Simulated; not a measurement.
# C3H8Zn: a spread of methods and bases

Aim: run C3H8Zn under a spread of inputs, and see what each costs and gives.

Program: an electronic-structure code, Gaussian basis. Level of theory: the settings change from run to run. These are calculated values, not measurements.

## Step 1: The relaxed structure

An earlier PBE0-D4 in a triple-zeta def2 set relaxation fixed the geometry.

SMILES `C[CH2][Zn][CH3]`, 12 atoms, charge 0, spin multiplicity 1.

Atoms are counted from 1 here; the program's logs count them from 0.

Bond lengths: C1–C2 1.529 Å, C1–H5 1.094 Å, C1–H6 1.096 Å, C1–H7 1.094 Å, C2–Zn3 1.955 Å, C2–H8 1.096 Å, C2–H9 1.096 Å, Zn3–C4 1.945 Å, C4–H10 1.093 Å, C4–H11 1.093 Å, C4–H12 1.093 Å. Angles: C2–C1–H5 112.0°, C2–C1–H6 112.0°, C2–C1–H7 112.0°, H5–C1–H6 106.9°, H5–C1–H7 106.8°, H6–C1–H7 106.9°, C1–C2–Zn3 115.4°, C1–C2–H8 109.9°, C1–C2–H9 109.9°, Zn3–C2–H8 107.9°, Zn3–C2–H9 107.9°, H8–C2–H9 105.4°, C2–Zn3–C4 179.9°, Zn3–C4–H10 111.1°, Zn3–C4–H11 111.1°, Zn3–C4–H12 111.1°, H10–C4–H11 107.8°, H10–C4–H12 107.8° and more.

Coordinates:

```xyz
12
C3H8Zn
C    -1.2719    1.5440    0.6547
C    -0.6470    0.2323    1.1303
Zn    0.5058   -0.6673   -0.1681
C     1.6513   -1.5608   -1.4609
H    -1.8985    1.4015   -0.2302
H    -1.9062    1.9989    1.4236
H    -0.5134    2.2858    0.3893
H    -0.0588    0.4070    2.0387
H    -1.4346   -0.4710    1.4249
H     2.3543   -0.8581   -1.9165
H     1.0621   -2.0115   -2.2642
H     2.2338   -2.3559   -0.9877
```

## Step 2: BHLYP/def2-mTZVP

Options: D3(BJ) dispersion, the search for lower states set to full.

The input, in.yaml:

```yaml
crystal:
  periodic: [false, false, false]
  atoms:
    - {symbol: C, position_ang: [-1.271871, 1.543983, 0.654727]}
    - {symbol: C, position_ang: [-0.646972, 0.232317, 1.130293]}
    - {symbol: Zn, position_ang: [0.505804, -0.667303, -0.168070]}
    - {symbol: C, position_ang: [1.651300, -1.560782, -1.460934]}
    - {symbol: H, position_ang: [-1.898460, 1.401476, -0.230227]}
    - {symbol: H, position_ang: [-1.906232, 1.998900, 1.423594]}
    - {symbol: H, position_ang: [-0.513389, 2.285807, 0.389266]}
    - {symbol: H, position_ang: [-0.058780, 0.407032, 2.038745]}
    - {symbol: H, position_ang: [-1.434605, -0.470990, 1.424896]}
    - {symbol: H, position_ang: [2.354270, -0.858114, -1.916544]}
    - {symbol: H, position_ang: [1.062113, -2.011507, -2.264170]}
    - {symbol: H, position_ang: [2.233821, -2.355918, -0.987677]}
basis:
  gaussian: {orbitals: def2-mTZVP}
hamiltonian: {xc: {name: BHLYP}, dispersion: d3bj}
scf: {lower_state_search: full}
output: {forces: true}
```

Launch:

```
> dft run in.yaml --threads 2 --pin off --events-out ev --progress --plain --max-ram 20480MiB --backend cpu
```

Output, cut to the lines that bear on the results:

```text
Functional definition: BHLYP
  name "BHLYP"
  cite "Becke, J. Chem. Phys. 98, 1372 (1993) doi:10.1063/1.464304"
  cite "Becke, Phys. Rev. A 38, 3098 (1988) doi:10.1103/PhysRevA.38.3098"
  cite "Lee, Yang & Parr, Phys. Rev. B 37, 785 (1988) doi:10.1103/PhysRevB.37.785"
[...]
1181 factors; integrals over basis functions are off by at most 1.1e-3 eV
[...]
mean field -51658.50645278 eV, -1898.4150967464 hartree, gradient 1.7e-5 eV, S^2 0.000000; 2 other end points of the search recorded, 0 dependent functions left out
[...]
reference -51658.50666797 eV, -1898.4151046544 hartree; 28, 28 occupied and 86, 86 virtual orbitals, 1181 factors
Total energy: -51658.78353591 eV, -1898.4252793634 hartree
Atom 0 at    -1.271871     1.543983     0.654727 Å, force    -0.107508     0.187937    -0.026880 eV/Å
Atom 1 at    -0.646972     0.232317     1.130293 Å, force    -0.133914    -0.040677     0.357707 eV/Å
Atom 2 at     0.505804    -0.667303    -0.168070 Å, force    -0.017315     0.029269    -0.002850 eV/Å
Atom 3 at     1.651300    -1.560782    -1.460934 Å, force     0.231228    -0.182862    -0.256899 eV/Å
Atom 4 at    -1.898460     1.401476    -0.230227 Å, force     0.164813     0.031747     0.233963 eV/Å
Atom 5 at    -1.906232     1.998900     1.423594 Å, force     0.168145    -0.112496    -0.214736 eV/Å
Atom 6 at    -0.513389     2.285807     0.389266 Å, force    -0.195802    -0.198466     0.072481 eV/Å
Atom 7 at    -0.058780     0.407032     2.038745 Å, force    -0.194659    -0.014446    -0.219114 eV/Å
Atom 8 at    -1.434605    -0.470990     1.424896 Å, force     0.180628     0.225306    -0.051425 eV/Å
Atom 9 at     2.354270    -0.858114    -1.916544 Å, force    -0.163292    -0.220724     0.090595 eV/Å
Atom 10 at     1.062113    -2.011507    -2.264170 Å, force     0.196734     0.099731     0.187132 eV/Å
Atom 11 at     2.233821    -2.355918    -0.987677 Å, force    -0.129057     0.195680    -0.169975 eV/Å
Dipole moment:    -0.000158    -0.017259     0.025407 e Å
```

Wall time 7.5 s (2 threads of AMD EPYC 7R13, shared host).

Largest force 0.391 eV/Å, dipole 0.15 D.

## Step 3: HSE06/pcseg-2

This run has multiplicity 3, atoms shaken by 0.03 Å, D4 dispersion.

The input, in.yaml:

```yaml
crystal:
  periodic: [false, false, false]
  atoms:
    - {symbol: C, position_ang: [-1.237669, 1.544990, 0.659414]}
    - {symbol: C, position_ang: [-0.651559, 0.201505, 1.136275]}
    - {symbol: Zn, position_ang: [0.517486, -0.690926, -0.170701]}
    - {symbol: C, position_ang: [1.641400, -1.508076, -1.487902]}
    - {symbol: H, position_ang: [-1.949630, 1.392661, -0.211893]}
    - {symbol: H, position_ang: [-1.920594, 1.988819, 1.396785]}
    - {symbol: H, position_ang: [-0.450392, 2.279785, 0.359833]}
    - {symbol: H, position_ang: [-0.028354, 0.397549, 2.044001]}
    - {symbol: H, position_ang: [-1.445290, -0.475449, 1.456231]}
    - {symbol: H, position_ang: [2.378713, -0.874750, -1.868222]}
    - {symbol: H, position_ang: [1.098193, -2.000997, -2.242750]}
    - {symbol: H, position_ang: [2.226235, -2.330117, -0.969383]}
basis:
  gaussian: {orbitals: pcseg-2}
magnetization: {spin_polarized: true, initial_magnetization: 2}
hamiltonian: {xc: {name: HSE06}, dispersion: d4}
output: {forces: true}
```

Same command.

Output:

```text
Functional definition: HSE06
  name "HSE06"
  cite "Heyd, Scuseria & Ernzerhof, J. Chem. Phys. 118, 8207 (2003) doi:10.1063/1.1564060"
  cite "Krukau, Vydrov, Izmaylov & Scuseria, J. Chem. Phys. 125, 224106 (2006) doi:10.1063/1.2404663"
  cite "Heyd & Scuseria, J. Chem. Phys. 120, 7274 (2004) doi:10.1063/1.1668634"
  cite "Ernzerhof & Perdew, J. Chem. Phys. 109, 3313 (1998) doi:10.1063/1.476928"
  cite "Perdew, Burke & Ernzerhof, Phys. Rev. Lett. 77, 3865 (1996) doi:10.1103/PhysRevLett.77.3865"
  parent pbe
  parameter a = 0.25
  parameter omega = 0.11/bohr
  # The whole range is PBE's own exchange, as in plane waves. The composition of these papers is wPBEh.
  exchange = pbe_x - a*pbe_x_sr(omega) + a*exact_x_sr(omega)
  correlation = pbe_c
1416 factors; their error is unknown
95 factors; integrals over basis functions are off by at most 6.4e-7 eV
mean field evaluation 1: about -51621.6715 eV, gradient 8.2e1 eV
mean field evaluation 2: about -51575.2505 eV, gradient 1.4e2 eV
mean field evaluation 4: about -51643.9295 eV, gradient 2.2e1 eV
mean field evaluation 8: about -51646.5572 eV, gradient 2.3e-1 eV
mean field evaluation 16: about -51646.7678 eV, gradient 3.7e-2 eV
mean field evaluation 32: about -51646.7679 eV, gradient 4.6e-5 eV
mean field evaluation 64: about -51646.3051 eV, gradient 1.3e0 eV
mean field -51646.76785099 eV, -1897.9837110874 hartree, gradient 5.7e-6 eV, S^2 2.007931; 8 other end points of the search recorded, 0 dependent functions left out
the calculation of the forces begins
reference -51646.76791369 eV, -1897.9837133913 hartree; 29, 27 occupied and 229, 231 virtual orbitals, 1416 factors
Total energy: -51646.90761784 eV, -1897.9888474241 hartree
Atom 0 at    -1.237669     1.544990     0.659414 Å, force    -0.087889    -0.697859    -1.776133 eV/Å
Atom 1 at    -0.651559     0.201505     1.136275 Å, force    -2.598444     3.369785     3.370954 eV/Å
Atom 2 at     0.517486    -0.690926    -0.170701 Å, force     0.304216     0.061972    -0.150512 eV/Å
Atom 3 at     1.641400    -1.508076    -1.487902 Å, force     2.212884    -3.164387     0.274142 eV/Å
Atom 4 at    -1.949630     1.392661    -0.211893 Å, force     0.963329     0.098037     0.621522 eV/Å
Atom 5 at    -1.920594     1.988819     1.396785 Å, force     0.421267    -0.136069     0.402184 eV/Å
Atom 6 at    -0.450392     2.279785     0.359833 Å, force    -0.613370    -0.506482     0.316067 eV/Å
Atom 7 at    -0.028354     0.397549     2.044001 Å, force     0.443868    -0.479235    -0.827829 eV/Å
Atom 8 at    -1.445290    -0.475449     1.456231 Å, force    -0.025579    -0.656271    -0.516112 eV/Å
Atom 9 at     2.378713    -0.874750    -1.868222 Å, force     0.930676     1.690317    -0.657260 eV/Å
Atom 10 at     1.098193    -2.000997    -2.242750 Å, force    -1.207055    -0.332186    -1.123996 eV/Å
Atom 11 at     2.226235    -2.330117    -0.969383 Å, force    -0.743903     0.752377     0.066972 eV/Å
Dipole moment:    -0.211189     0.127017     0.156594 e Å
```

It took 45 s on 2 threads of AMD EPYC 7R13, shared host; peak memory 0.97 GiB.

Largest force 5.429 eV/Å, dipole 1.40 D, ⟨S²⟩ 2.008.

## Step 4: PBE0-DH/6-31G*

This run has charge +1, multiplicity 2, density fitting with def2-universal-jkfit, the search for lower states set to light.

The input, in.yaml:

```yaml
crystal:
  periodic: [false, false, false]
  atoms:
    - {symbol: C, position_ang: [-1.271871, 1.543983, 0.654727]}
    - {symbol: C, position_ang: [-0.646972, 0.232317, 1.130293]}
    - {symbol: Zn, position_ang: [0.505804, -0.667303, -0.168070]}
    - {symbol: C, position_ang: [1.651300, -1.560782, -1.460934]}
    - {symbol: H, position_ang: [-1.898460, 1.401476, -0.230227]}
    - {symbol: H, position_ang: [-1.906232, 1.998900, 1.423594]}
    - {symbol: H, position_ang: [-0.513389, 2.285807, 0.389266]}
    - {symbol: H, position_ang: [-0.058780, 0.407032, 2.038745]}
    - {symbol: H, position_ang: [-1.434605, -0.470990, 1.424896]}
    - {symbol: H, position_ang: [2.354270, -0.858114, -1.916544]}
    - {symbol: H, position_ang: [1.062113, -2.011507, -2.264170]}
    - {symbol: H, position_ang: [2.233821, -2.355918, -0.987677]}
basis:
  gaussian: {orbitals: "6-31G*", fitting: {mean_field: def2-universal-jkfit}}
total_charge: 1
magnetization: {spin_polarized: true, initial_magnetization: 1}
hamiltonian: {xc: {name: PBE0-DH}}
scf: {lower_state_search: light}
output: {forces: true}
```

Same command.

Output, cut to the lines that bear on the results:

```text
Functional definition: PBE0-DH
  name "PBE0-DH"
  cite "Brémond & Adamo, J. Chem. Phys. 135, 024106 (2011) doi:10.1063/1.3604569"
  cite "Perdew, Burke & Ernzerhof, Phys. Rev. Lett. 77, 3865 (1996) doi:10.1103/PhysRevLett.77.3865"
[...]
633 factors; integrals over basis functions are off by at most 2.7e-1 eV
[...]
mean field -51626.93390253 eV, -1897.2548269252 hartree, gradient 2.1e-6 eV, S^2 0.778668; 0 other end points of the search recorded, 0 dependent functions left out
8 core orbitals not correlated: weight in the atoms' cores, before any rotation towards them, 1.000 or more for the frozen orbitals, at most 0.000 for the correlated occupied ones
reference -51626.93392151 eV, -1897.2548276228 hartree; 20, 19 occupied and 69, 70 virtual orbitals, 633 factors
second order -23.84646076 eV of doubles, -0.00000000 eV of singles
[...]
Atom 2 at     0.505804    -0.667303    -0.168070 Å, force     0.346512    -0.276481    -0.381100 eV/Å
Atom 3 at     1.651300    -1.560782    -1.460934 Å, force     0.808319    -0.626050    -0.919230 eV/Å
Atom 4 at    -1.898460     1.401476    -0.230227 Å, force    -0.109766     0.006646     0.169063 eV/Å
Atom 5 at    -1.906232     1.998900     1.423594 Å, force     0.045303    -0.305512     0.334225 eV/Å
Atom 6 at    -0.513389     2.285807     0.389266 Å, force    -0.072650     0.029666     0.185171 eV/Å
Atom 7 at    -0.058780     0.407032     2.038745 Å, force     0.713200    -0.251494    -0.421074 eV/Å
Atom 8 at    -1.434605    -0.470990     1.424896 Å, force     0.258472    -0.541209    -0.624052 eV/Å
Atom 9 at     2.354270    -0.858114    -1.916544 Å, force    -0.229015     0.305126     0.294304 eV/Å
Atom 10 at     1.062113    -2.011507    -2.264170 Å, force    -0.360868     0.187549     0.260152 eV/Å
Atom 11 at     2.233821    -2.355918    -0.987677 Å, force    -0.244213     0.155582     0.390963 eV/Å
Dipole moment:    -0.077042     0.030983     0.128402 e Å
```

Run time: 13 s. Hardware: 2 threads of AMD EPYC 7R13, shared host.

Largest force 3.552 eV/Å, ⟨S²⟩ 0.779.

## Step 5: SPW92/x2c-TZVPPall

Options: a grid of angular degree 47.

in.yaml, as its differences from that of step 4:

```diff
@@ -16,7 +16,4 @@
 basis:
-  gaussian: {orbitals: "6-31G*", fitting: {mean_field: def2-universal-jkfit}}
-total_charge: 1
-magnetization: {spin_polarized: true, initial_magnetization: 1}
-hamiltonian: {xc: {name: PBE0-DH}}
-scf: {lower_state_search: light}
+  gaussian: {orbitals: x2c-TZVPPall, final_grid: {core_spheres: 20, valence_spheres: 16, degree: 47}}
+hamiltonian: {xc: {name: SPW92}}
 output: {forces: true}
```

Same command.

Output, cut to the lines that bear on the results:

```text
Functional definition: SPW92
  name "SPW92"
  cite "Dirac, Proc. Camb. Phil. Soc. 26, 376 (1930) doi:10.1017/S0305004100016108"
  cite "Slater, Phys. Rev. 81, 385 (1951) doi:10.1103/PhysRev.81.385"
  cite "Perdew & Wang, Phys. Rev. B 45, 13244 (1992) doi:10.1103/PhysRevB.45.13244"
[...]
1501 factors; their error is unknown
[...]
mean field -52000.20187272 eV, -1910.9721718196 hartree, gradient 1.6e-5 eV, S^2 0.000000; 0 other end points of the search recorded, 0 dependent functions left out
[...]
reference -52000.20191707 eV, -1910.9721734496 hartree; 28, 28 occupied and 241, 241 virtual orbitals, 1501 factors
Total energy: -52000.20191707 eV, -1910.9721734496 hartree
Relativity: scalar
Atom 0 at    -1.271871     1.543983     0.654727 Å, force     0.260871    -0.461710     0.075974 eV/Å
Atom 1 at    -0.646972     0.232317     1.130293 Å, force     0.234976     0.103523    -0.675324 eV/Å
Atom 2 at     0.505804    -0.667303    -0.168070 Å, force     0.015205    -0.008381    -0.022926 eV/Å
Atom 3 at     1.651300    -1.560782    -1.460934 Å, force    -0.497470     0.390309     0.556162 eV/Å
Atom 4 at    -1.898460     1.401476    -0.230227 Å, force    -0.144463    -0.030785    -0.207475 eV/Å
Atom 5 at    -1.906232     1.998900     1.423594 Å, force    -0.140545     0.081544     0.198271 eV/Å
Atom 6 at    -0.513389     2.285807     0.389266 Å, force     0.175034     0.173198    -0.064724 eV/Å
Atom 7 at    -0.058780     0.407032     2.038745 Å, force     0.185576     0.006885     0.177838 eV/Å
Atom 8 at    -1.434605    -0.470990     1.424896 Å, force    -0.149909    -0.207026     0.028349 eV/Å
Atom 9 at     2.354270    -0.858114    -1.916544 Å, force     0.137164     0.201722    -0.070562 eV/Å
Atom 10 at     1.062113    -2.011507    -2.264170 Å, force    -0.182376    -0.082610    -0.156369 eV/Å
Atom 11 at     2.233821    -2.355918    -0.987677 Å, force     0.105936    -0.166670     0.160785 eV/Å
Dipole moment:    -0.009354    -0.000522     0.021886 e Å
```

Wall time 6 s (2 threads of AMD EPYC 7R13, shared host).

Largest force 0.842 eV/Å, dipole 0.11 D.

[end of part 1 of 2]
